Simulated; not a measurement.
# C₃₉H₂₇F₃O: single points with varied inputs

How do the results and run time of C₃₉H₂₇F₃O respond when the settings are drawn wide?

Computed with an electronic-structure code, Gaussian basis. Level: the settings change from run to run.

### 1 The geometry

The geometry comes from an earlier relaxation with PBE-D4/def2-SVP; it is a stationary point, not always the lowest conformer.

SMILES `COc1ccc(-c2ccc(-c3ccc(-c4ccc(-c5ccc(-c6ccc(C(F)=C(F)F)cc6)cc5)cc4)cc3)cc2)cc1`, 70 atoms, charge 0, spin multiplicity 1.

Atoms are counted from 1 here; the program's logs count them from 0.

Bond lengths: C1–O2 1.415 Å, C1–H44 1.114 Å, C1–H45 1.114 Å, C1–H46 1.106 Å, O2–C3 1.361 Å, C3–C4 1.412 Å, C3–C43 1.410 Å, C4–C5 1.394 Å, C4–H47 1.100 Å, C5–C6 1.417 Å, C5–H48 1.101 Å, C6–C7 1.481 Å, C6–C42 1.411 Å, C7–C8 1.414 Å, C7–C41 1.414 Å, C8–C9 1.398 Å, C8–H49 1.101 Å, C9–C10 1.414 Å and more. Angles: O2–C1–H44 112.0°, O2–C1–H45 111.9°, O2–C1–H46 106.5°, H44–C1–H45 108.6°, H44–C1–H46 108.9°, H45–C1–H46 108.9°, C1–O2–C3 118.4°, O2–C3–C4 116.1°, O2–C3–C43 124.7°, C4–C3–C43 119.1°, C3–C4–C5 120.3°, C3–C4–H47 118.3°, C5–C4–H47 121.4°, C4–C5–C6 121.5°, C4–C5–H48 119.0°, C6–C5–H48 119.4°, C5–C6–C7 121.3°, C5–C6–C42 117.3° and more.

### 2 SVWN5/STO-3G

Options: atoms shaken by 0.08 Å.

in.yaml reads:

```yaml
crystal:
  periodic: [false, false, false]
  atoms:
    - {symbol: C, position_ang: [14.485505, 0.097733, 0.168532]}
    - {symbol: O, position_ang: [13.523023, 1.210869, -0.064062]}
    - {symbol: C, position_ang: [12.156252, 0.949341, -0.013697]}
    - {symbol: C, position_ang: [11.295473, 1.990357, -0.214138]}
    - {symbol: C, position_ang: [10.114371, 1.909594, -0.266637]}
    - {symbol: C, position_ang: [9.362533, 0.665116, -0.118107]}
    - {symbol: C, position_ang: [7.932031, 0.702213, -0.009467]}
    - {symbol: C, position_ang: [7.332616, -0.564141, -0.274438]}
    - {symbol: C, position_ang: [5.897627, -0.663974, -0.449898]}
    - {symbol: C, position_ang: [5.125222, 0.385743, -0.040553]}
    - {symbol: C, position_ang: [3.443055, 0.298177, -0.016255]}
    - {symbol: C, position_ang: [2.995215, -1.000329, 0.115845]}
    - {symbol: C, position_ang: [1.545532, -1.159733, 0.132056]}
    - {symbol: C, position_ang: [0.679593, -0.019566, -0.105382]}
    - {symbol: C, position_ang: [-0.751204, 0.000468, -0.118243]}
    - {symbol: C, position_ang: [-1.308990, -1.333148, -0.481425]}
    - {symbol: C, position_ang: [-2.816483, -1.323613, -0.458678]}
    - {symbol: C, position_ang: [-3.404330, -0.303402, 0.008474]}
    - {symbol: C, position_ang: [-5.056011, -0.268009, -0.103000]}
    - {symbol: C, position_ang: [-5.799090, 0.765661, -0.368592]}
    - {symbol: C, position_ang: [-7.328861, 0.655733, -0.221592]}
    - {symbol: C, position_ang: [-8.028678, -0.498163, 0.008068]}
    - {symbol: C, position_ang: [-9.294825, -0.748712, 0.063455]}
    - {symbol: C, position_ang: [-10.043480, -1.865979, -0.402088]}
    - {symbol: C, position_ang: [-11.338417, -1.950257, -0.439665]}
    - {symbol: C, position_ang: [-12.262671, -0.768761, -0.016896]}
    - {symbol: C, position_ang: [-13.842163, -1.101576, -0.167567]}
    - {symbol: F, position_ang: [-14.196794, -2.190579, -0.488105]}
    - {symbol: C, position_ang: [-14.577619, -0.057750, 0.282981]}
    - {symbol: F, position_ang: [-14.586685, 0.985401, 0.624325]}
    - {symbol: F, position_ang: [-16.086676, -0.471817, 0.076619]}
    - {symbol: C, position_ang: [-11.665462, 0.353744, 0.424815]}
    - {symbol: C, position_ang: [-10.191244, 0.350359, 0.381780]}
    - {symbol: C, position_ang: [-6.995508, -1.651328, 0.272825]}
    - {symbol: C, position_ang: [-5.739701, -1.563749, 0.250296]}
    - {symbol: C, position_ang: [-2.857902, 0.972645, 0.575104]}
    - {symbol: C, position_ang: [-1.610180, 1.086444, 0.351655]}
    - {symbol: C, position_ang: [1.453753, 1.338951, -0.360691]}
    - {symbol: C, position_ang: [2.864898, 1.442682, -0.278723]}
    - {symbol: C, position_ang: [5.645993, 1.461052, 0.389393]}
    - {symbol: C, position_ang: [7.201028, 1.565823, 0.322756]}
    - {symbol: C, position_ang: [10.230214, -0.338109, 0.083751]}
    - {symbol: C, position_ang: [11.594315, -0.283072, 0.337819]}
    - {symbol: H, position_ang: [14.365668, -0.769726, -0.411515]}
    - {symbol: H, position_ang: [14.296556, -0.329178, 1.358976]}
    - {symbol: H, position_ang: [15.652769, 0.331561, 0.222592]}
    - {symbol: H, position_ang: [11.968646, 2.995517, -0.544214]}
    - {symbol: H, position_ang: [9.418477, 2.849706, -0.643204]}
    - {symbol: H, position_ang: [7.814946, -1.365509, -0.788367]}
    - {symbol: H, position_ang: [5.350102, -1.610220, -0.870134]}
    - {symbol: H, position_ang: [3.596855, -1.775731, 0.424344]}
    - {symbol: H, position_ang: [1.038263, -1.852430, 0.437278]}
    - {symbol: H, position_ang: [-0.910868, -1.969882, -0.721824]}
    - {symbol: H, position_ang: [-3.153626, -2.211525, -0.780444]}
    - {symbol: H, position_ang: [-5.459125, 1.784458, -0.333711]}
    - {symbol: H, position_ang: [-7.870685, 1.519294, -0.339363]}
    - {symbol: H, position_ang: [-9.577954, -2.538392, -0.752978]}
    - {symbol: H, position_ang: [-11.887877, -3.018416, -0.908781]}
    - {symbol: H, position_ang: [-12.110233, 1.304947, 0.846061]}
    - {symbol: H, position_ang: [-9.811722, 1.341172, 0.891061]}
    - {symbol: H, position_ang: [-7.575219, -2.568790, 0.390665]}
    - {symbol: H, position_ang: [-5.005451, -2.586273, 0.408688]}
    - {symbol: H, position_ang: [-3.533022, 1.735345, 0.869462]}
    - {symbol: H, position_ang: [-0.989273, 1.879796, 0.819850]}
    - {symbol: H, position_ang: [0.795767, 2.276613, -0.373932]}
    - {symbol: H, position_ang: [3.274467, 2.370783, -0.497705]}
    - {symbol: H, position_ang: [5.072858, 2.378362, 0.737634]}
    - {symbol: H, position_ang: [7.545539, 2.539839, 0.784929]}
    - {symbol: H, position_ang: [9.721520, -1.213393, 0.566125]}
    - {symbol: H, position_ang: [12.193369, -1.139499, 0.564737]}
basis:
  gaussian: {orbitals: STO-3G}
hamiltonian: {xc: {name: SVWN5}}
scf: {omitted_lower_state_checks: [starts]}
```

On the command line:

```bash
dft run in.yaml --threads 2 --pin off --events-out ev --progress --plain --max-ram 32768MiB --backend cuda --devices 0, --max-vram 18GiB
```

Log:

```text
Functional definition: SVWN5
  name "SVWN5"
  cite "Dirac, Proc. Camb. Phil. Soc. 26, 376 (1930) doi:10.1017/S0305004100016108"
  cite "Slater, Phys. Rev. 81, 385 (1951) doi:10.1103/PhysRev.81.385"
  cite "Vosko, Wilk & Nusair, Can. J. Phys. 58, 1200 (1980) doi:10.1139/p80-159"
  exchange = slater_x
  correlation = vwn5_c
these checks for a lower state are left out or cut short: starts
3491 factors; integrals over basis functions are off by at most 4.6e-5 eV
mean field evaluation 1: about -49961.0318 eV, gradient 4.1e1 eV
mean field evaluation 2: about -49898.9622 eV, gradient 1.1e2 eV
mean field evaluation 4: about -49967.2929 eV, gradient 1.8e1 eV
mean field evaluation 8: about -49967.0633 eV, gradient 9.0e-1 eV
mean field evaluation 16: about -49967.0668 eV, gradient 1.5e-3 eV
mean field -49967.06683427 eV, -1836.2558372652 hartree, gradient 5.7e-5 eV, S^2 0.000000; 0 other end points of the search recorded, 0 dependent functions left out
reference -49967.06691388 eV, -1836.2558401907 hartree; 148, 148 occupied and 94, 94 virtual orbitals, 3491 factors
Total energy: -49967.06691388 eV, -1836.2558401907 hartree
Checks for a lower state left out: starts
```

Wall time 9 s (1 × H100 (card shared with other runs) with 2 threads of AMD EPYC 7R13, shared host).

### 3 PBE/cc-pVDZ

This run has charge -1, multiplicity 2, density fitting with def2-universal-jkfit, D3(BJ) with three-body dispersion.

in.yaml reads:

```yaml
crystal:
  periodic: [false, false, false]
  atoms:
    - {symbol: C, position_ang: [14.464430, 0.048455, 0.258172]}
    - {symbol: O, position_ang: [13.615537, 1.138820, -0.044234]}
    - {symbol: C, position_ang: [12.270321, 0.934871, -0.030193]}
    - {symbol: C, position_ang: [11.468049, 2.057170, -0.332950]}
    - {symbol: C, position_ang: [10.078381, 1.947883, -0.340358]}
    - {symbol: C, position_ang: [9.429592, 0.721498, -0.051368]}
    - {symbol: C, position_ang: [7.952701, 0.612075, -0.055977]}
    - {symbol: C, position_ang: [7.302115, -0.576855, -0.460621]}
    - {symbol: C, position_ang: [5.908368, -0.680643, -0.459076]}
    - {symbol: C, position_ang: [5.089844, 0.399238, -0.053666]}
    - {symbol: C, position_ang: [3.612654, 0.288977, -0.048997]}
    - {symbol: C, position_ang: [2.966805, -0.946463, 0.190799]}
    - {symbol: C, position_ang: [1.573138, -1.050305, 0.196723]}
    - {symbol: C, position_ang: [0.750883, 0.076993, -0.033128]}
    - {symbol: C, position_ang: [-0.726217, -0.031116, -0.023680]}
    - {symbol: C, position_ang: [-1.381510, -1.203654, -0.466320]}
    - {symbol: C, position_ang: [-2.775464, -1.303723, -0.459862]}
    - {symbol: C, position_ang: [-3.587527, -0.237132, -0.009004]}
    - {symbol: C, position_ang: [-5.065042, -0.341437, -0.004653]}
    - {symbol: C, position_ang: [-5.882669, 0.794627, -0.207929]}
    - {symbol: C, position_ang: [-7.276540, 0.697149, -0.206523]}
    - {symbol: C, position_ang: [-7.926837, -0.542135, -0.002253]}
    - {symbol: C, position_ang: [-9.403579, -0.645379, -0.005061]}
    - {symbol: C, position_ang: [-10.059979, -1.811069, -0.461491]}
    - {symbol: C, position_ang: [-11.453036, -1.907661, -0.470813]}
    - {symbol: C, position_ang: [-12.259358, -0.834955, -0.019933]}
    - {symbol: C, position_ang: [-13.711612, -0.997989, -0.058233]}
    - {symbol: F, position_ang: [-14.162326, -2.219546, -0.432443]}
    - {symbol: C, position_ang: [-14.679606, -0.085201, 0.211104]}
    - {symbol: F, position_ang: [-14.448086, 1.167902, 0.579339]}
    - {symbol: F, position_ang: [-15.972171, -0.348821, 0.135903]}
    - {symbol: C, position_ang: [-11.609928, 0.335571, 0.445175]}
    - {symbol: C, position_ang: [-10.216871, 0.420419, 0.448383]}
    - {symbol: C, position_ang: [-7.109686, -1.678502, 0.201285]}
    - {symbol: C, position_ang: [-5.715743, -1.580404, 0.200636]}
    - {symbol: C, position_ang: [-2.931916, 0.934329, 0.436226]}
    - {symbol: C, position_ang: [-1.538158, 1.035016, 0.428321]}
    - {symbol: C, position_ang: [1.395662, 1.312652, -0.272332]}
    - {symbol: C, position_ang: [2.789292, 1.415292, -0.281943]}
    - {symbol: C, position_ang: [5.740258, 1.588801, 0.348986]}
    - {symbol: C, position_ang: [7.133975, 1.692527, 0.347684]}
    - {symbol: C, position_ang: [10.248091, -0.388583, 0.245534]}
    - {symbol: C, position_ang: [11.647202, -0.296479, 0.260183]}
    - {symbol: H, position_ang: [14.341819, -0.789183, -0.465712]}
    - {symbol: H, position_ang: [14.289558, -0.342654, 1.286304]}
    - {symbol: H, position_ang: [15.500605, 0.429409, 0.192168]}
    - {symbol: H, position_ang: [11.969483, 3.007079, -0.569662]}
    - {symbol: H, position_ang: [9.475086, 2.829915, -0.604007]}
    - {symbol: H, position_ang: [7.903805, -1.425590, -0.820002]}
    - {symbol: H, position_ang: [5.440175, -1.609844, -0.817924]}
    - {symbol: H, position_ang: [3.571467, -1.838112, 0.415209]}
    - {symbol: H, position_ang: [1.108059, -2.021548, 0.424230]}
    - {symbol: H, position_ang: [-0.784850, -2.039869, -0.861250]}
    - {symbol: H, position_ang: [-3.249227, -2.217029, -0.850555]}
    - {symbol: H, position_ang: [-5.413856, 1.769312, -0.410858]}
    - {symbol: H, position_ang: [-7.877200, 1.597077, -0.407743]}
    - {symbol: H, position_ang: [-9.465143, -2.652352, -0.847948]}
    - {symbol: H, position_ang: [-11.936380, -2.821786, -0.841871]}
    - {symbol: H, position_ang: [-12.197578, 1.182924, 0.820752]}
    - {symbol: H, position_ang: [-9.743043, 1.331346, 0.844054]}
    - {symbol: H, position_ang: [-7.578688, -2.653632, 0.402003]}
    - {symbol: H, position_ang: [-5.115025, -2.480273, 0.401583]}
    - {symbol: H, position_ang: [-3.527633, 1.770657, 0.832305]}
    - {symbol: H, position_ang: [-1.063433, 1.948349, 0.817729]}
    - {symbol: H, position_ang: [0.790101, 2.204448, -0.494337]}
    - {symbol: H, position_ang: [3.253409, 2.386144, -0.512384]}
    - {symbol: H, position_ang: [5.140595, 2.438828, 0.708363]}
    - {symbol: H, position_ang: [7.603647, 2.621502, 0.705340]}
    - {symbol: H, position_ang: [9.780074, -1.351228, 0.502350]}
    - {symbol: H, position_ang: [12.240773, -1.186092, 0.510431]}
basis:
  gaussian: {orbitals: cc-pVDZ, fitting: {mean_field: def2-universal-jkfit}}
total_charge: -1
magnetization: {spin_polarized: true, initial_magnetization: 1}
hamiltonian: {xc: {name: PBE}, dispersion: d3bjatm}
output: {forces: true}
```

The command is unchanged.

Log:

```text
Functional definition: PBE
  name "PBE"
  cite "Perdew, Burke & Ernzerhof, Phys. Rev. Lett. 77, 3865 (1996) doi:10.1103/PhysRevLett.77.3865"
  parent pbe
  parameter kappa = 0.804
  parameter beta = 0.06672455060314922
  exchange = pbe_x(kappa = kappa, mu = beta*pi^2/3)
  correlation = pbe_c(beta = beta)
3719 factors; integrals over basis functions are off by at most 2.5e-1 eV
mean field evaluation 1: about -50973.4536 eV, gradient 9.2e1 eV
mean field evaluation 2: about -50698.8400 eV, gradient 2.0e2 eV
mean field evaluation 4: about -51012.0915 eV, gradient 4.5e1 eV
mean field evaluation 8: about -51022.4205 eV, gradient 5.9e0 eV
mean field evaluation 16: about -51022.6793 eV, gradient 2.1e-1 eV
mean field evaluation 32: about -51022.1986 eV, gradient 3.9e0 eV
mean field evaluation 64: about -51022.3558 eV, gradient 1.8e-5 eV
mean field -51022.67965052 eV, -1875.0488927420 hartree, gradient 3.8e-5 eV, S^2 0.751164; 6 other end points of the search recorded, 0 dependent functions left out
the calculation of the forces begins
reference -51022.67975029 eV, -1875.0488964087 hartree; 149, 148 occupied and 588, 589 virtual orbitals, 3719 factors
Total energy: -51025.34917838 eV, -1875.1469960817 hartree
Atom 0 at    14.464430     0.048455     0.258172 Å, force    -0.036127    -0.101455     0.024617 eV/Å
Atom 1 at    13.615537     1.138820    -0.044234 Å, force     0.651631     0.345321    -0.065981 eV/Å
Atom 2 at    12.270321     0.934871    -0.030193 Å, force    -0.528066    -0.250031     0.045894 eV/Å
Atom 3 at    11.468049     2.057170    -0.332950 Å, force     0.035820    -0.008639     0.024263 eV/Å
Atom 4 at    10.078381     1.947883    -0.340358 Å, force     0.094691     0.093835     0.000515 eV/Å
Atom 5 at     9.429592     0.721498    -0.051368 Å, force    -0.455901    -0.005801     0.001643 eV/Å
Atom 6 at     7.952701     0.612075    -0.055977 Å, force     0.472276     0.048570    -0.009267 eV/Å
Atom 7 at     7.302115    -0.576855    -0.460621 Å, force    -0.236578    -0.178019     0.014865 eV/Å
Atom 8 at     5.908368    -0.680643    -0.459076 Å, force     0.338236    -0.191735    -0.020755 eV/Å
Atom 9 at     5.089844     0.399238    -0.053666 Å, force    -0.762752    -0.061049     0.004031 eV/Å
Atom 10 at     3.612654     0.288977    -0.048997 Å, force     0.724187     0.051303    -0.002007 eV/Å
Atom 11 at     2.966805    -0.946463     0.190799 Å, force    -0.310793    -0.231276    -0.040416 eV/Å
Atom 12 at     1.573138    -1.050305     0.196723 Å, force     0.370045    -0.189025    -0.032696 eV/Å
Atom 13 at     0.750883     0.076993    -0.033128 Å, force    -0.784494    -0.057130     0.004430 eV/Å
Atom 14 at    -0.726217    -0.031116    -0.023680 Å, force     0.761349     0.054688    -0.002831 eV/Å
Atom 15 at    -1.381510    -1.203654    -0.466320 Å, force    -0.326302    -0.234171     0.005679 eV/Å
Atom 16 at    -2.775464    -1.303723    -0.459862 Å, force     0.368276    -0.191164    -0.003445 eV/Å
Atom 17 at    -3.587527    -0.237132    -0.009004 Å, force    -0.795107    -0.057414     0.005258 eV/Å
Atom 18 at    -5.065042    -0.341437    -0.004653 Å, force     0.807203     0.053751    -0.003840 eV/Å
Atom 19 at    -5.882669     0.794627    -0.207929 Å, force    -0.383144     0.195821     0.037606 eV/Å
Atom 20 at    -7.276540     0.697149    -0.206523 Å, force     0.348554     0.244715     0.054196 eV/Å
Atom 21 at    -7.926837    -0.542135    -0.002253 Å, force    -0.811162    -0.049563     0.006595 eV/Å
Atom 22 at    -9.403579    -0.645379    -0.005061 Å, force     0.837719     0.091479     0.009154 eV/Å
Atom 23 at   -10.059979    -1.811069    -0.461491 Å, force    -0.364895    -0.292975    -0.044983 eV/Å
Atom 24 at   -11.453036    -1.907661    -0.470813 Å, force     0.338811    -0.141980    -0.036936 eV/Å
Atom 25 at   -12.259358    -0.834955    -0.019933 Å, force    -0.639996    -0.138119    -0.024572 eV/Å
Atom 26 at   -13.711612    -0.997989    -0.058233 Å, force     0.653400     0.592105     0.176590 eV/Å
Atom 27 at   -14.162326    -2.219546    -0.432443 Å, force    -0.265943    -0.544054    -0.185123 eV/Å
Atom 28 at   -14.679606    -0.085201     0.211104 Å, force     0.681884    -0.560256    -0.167290 eV/Å
Atom 29 at   -14.448086     1.167902     0.579339 Å, force     0.050759     0.730360     0.207054 eV/Å
Atom 30 at   -15.972171    -0.348821     0.135903 Å, force    -0.923053    -0.120840    -0.015527 eV/Å
Atom 31 at   -11.609928     0.335571     0.445175 Å, force     0.286099     0.222629     0.063568 eV/Å
Atom 32 at   -10.216871     0.420419     0.448383 Å, force    -0.372141     0.181632     0.014666 eV/Å
Atom 33 at    -7.109686    -1.678502     0.201285 Å, force     0.379008    -0.194197    -0.053440 eV/Å
Atom 34 at    -5.715743    -1.580404     0.200636 Å, force    -0.349612    -0.243032    -0.037971 eV/Å
Atom 35 at    -2.931916     0.934329     0.436226 Å, force     0.336778     0.243268    -0.001403 eV/Å
Atom 36 at    -1.538158     1.035016     0.428321 Å, force    -0.357274     0.185120    -0.003502 eV/Å
Atom 37 at     1.395662     1.312652    -0.272332 Å, force     0.339028     0.240447     0.027041 eV/Å
Atom 38 at     2.789292     1.415292    -0.281943 Å, force    -0.341210     0.185504     0.043149 eV/Å
Atom 39 at     5.740258     1.588801     0.348986 Å, force     0.309008     0.246251     0.017456 eV/Å
Atom 40 at     7.133975     1.692527     0.347684 Å, force    -0.259969     0.135935    -0.013408 eV/Å
Atom 41 at    10.248091    -0.388583     0.245534 Å, force     0.122564    -0.131879     0.009952 eV/Å
Atom 42 at    11.647202    -0.296479     0.260183 Å, force     0.000083     0.055787    -0.035878 eV/Å
Atom 43 at    14.341819    -0.789183    -0.465712 Å, force    -0.016506    -0.028770     0.002148 eV/Å
Atom 44 at    14.289558    -0.342654     1.286304 Å, force    -0.013729    -0.027546     0.009741 eV/Å
Atom 45 at    15.500605     0.429409     0.192168 Å, force    -0.013730     0.036756    -0.010554 eV/Å
Atom 46 at    11.969483     3.007079    -0.569662 Å, force    -0.003855    -0.010075     0.000301 eV/Å
Atom 47 at     9.475086     2.829915    -0.604007 Å, force     0.003735    -0.038060     0.006588 eV/Å
Atom 48 at     7.903805    -1.425590    -0.820002 Å, force     0.001859     0.005605    -0.010905 eV/Å
Atom 49 at     5.440175    -1.609844    -0.817924 Å, force    -0.004287     0.030720    -0.001017 eV/Å
Atom 50 at     3.571467    -1.838112     0.415209 Å, force     0.004646     0.010361     0.012277 eV/Å
Atom 51 at     1.108059    -2.021548     0.424230 Å, force    -0.007451     0.022857     0.009238 eV/Å
Atom 52 at    -0.784850    -2.039869    -0.861250 Å, force     0.006122     0.017499    -0.006893 eV/Å
Atom 53 at    -3.249227    -2.217029    -0.850555 Å, force    -0.008540     0.020764    -0.006086 eV/Å
Atom 54 at    -5.413856     1.769312    -0.410858 Å, force     0.009171    -0.018255    -0.010807 eV/Å
Atom 55 at    -7.877200     1.597077    -0.407743 Å, force    -0.005047    -0.013785    -0.012661 eV/Å
Atom 56 at    -9.465143    -2.652352    -0.847948 Å, force     0.003767     0.024061     0.006487 eV/Å
Atom 57 at   -11.936380    -2.821786    -0.841871 Å, force     0.015578     0.017280    -0.000644 eV/Å
Atom 58 at   -12.197578     1.182924     0.820752 Å, force     0.006466    -0.024319    -0.001523 eV/Å
Atom 59 at    -9.743043     1.331346     0.844054 Å, force     0.007250    -0.022127    -0.008303 eV/Å
Atom 60 at    -7.578688    -2.653632     0.402003 Å, force    -0.007343     0.012720     0.013394 eV/Å
Atom 61 at    -5.115025    -2.480273     0.401583 Å, force     0.006885     0.019007     0.011287 eV/Å
Atom 62 at    -3.527633     1.770657     0.832305 Å, force    -0.005279    -0.022035     0.006561 eV/Å
Atom 63 at    -1.063433     1.948349     0.817729 Å, force     0.008804    -0.016663     0.007525 eV/Å
Atom 64 at     0.790101     2.204448    -0.494337 Å, force    -0.004320    -0.023171    -0.009074 eV/Å
Atom 65 at     3.253409     2.386144    -0.512384 Å, force     0.005739    -0.010620    -0.011715 eV/Å
Atom 66 at     5.140595     2.438828     0.708363 Å, force    -0.000158    -0.031078     0.001083 eV/Å
Atom 67 at     7.603647     2.621502     0.705340 Å, force     0.001258    -0.006385     0.011923 eV/Å
Atom 68 at     9.780074    -1.351228     0.502350 Å, force    -0.002358     0.041418    -0.003452 eV/Å
Atom 69 at    12.240773    -1.186092     0.510431 Å, force     0.008435     0.009125    -0.001873 eV/Å
Dipole moment:     1.535348    -0.031092     0.086781 e Å
```

Run time: 33 s. Hardware: 1 × H100 (card shared with other runs) with 2 threads of AMD EPYC 7R13, shared host; peak host memory 1.6 GiB.

Largest force 0.931 eV/Å, ⟨S²⟩ 0.751.

(Continued in part 2 of 2.)
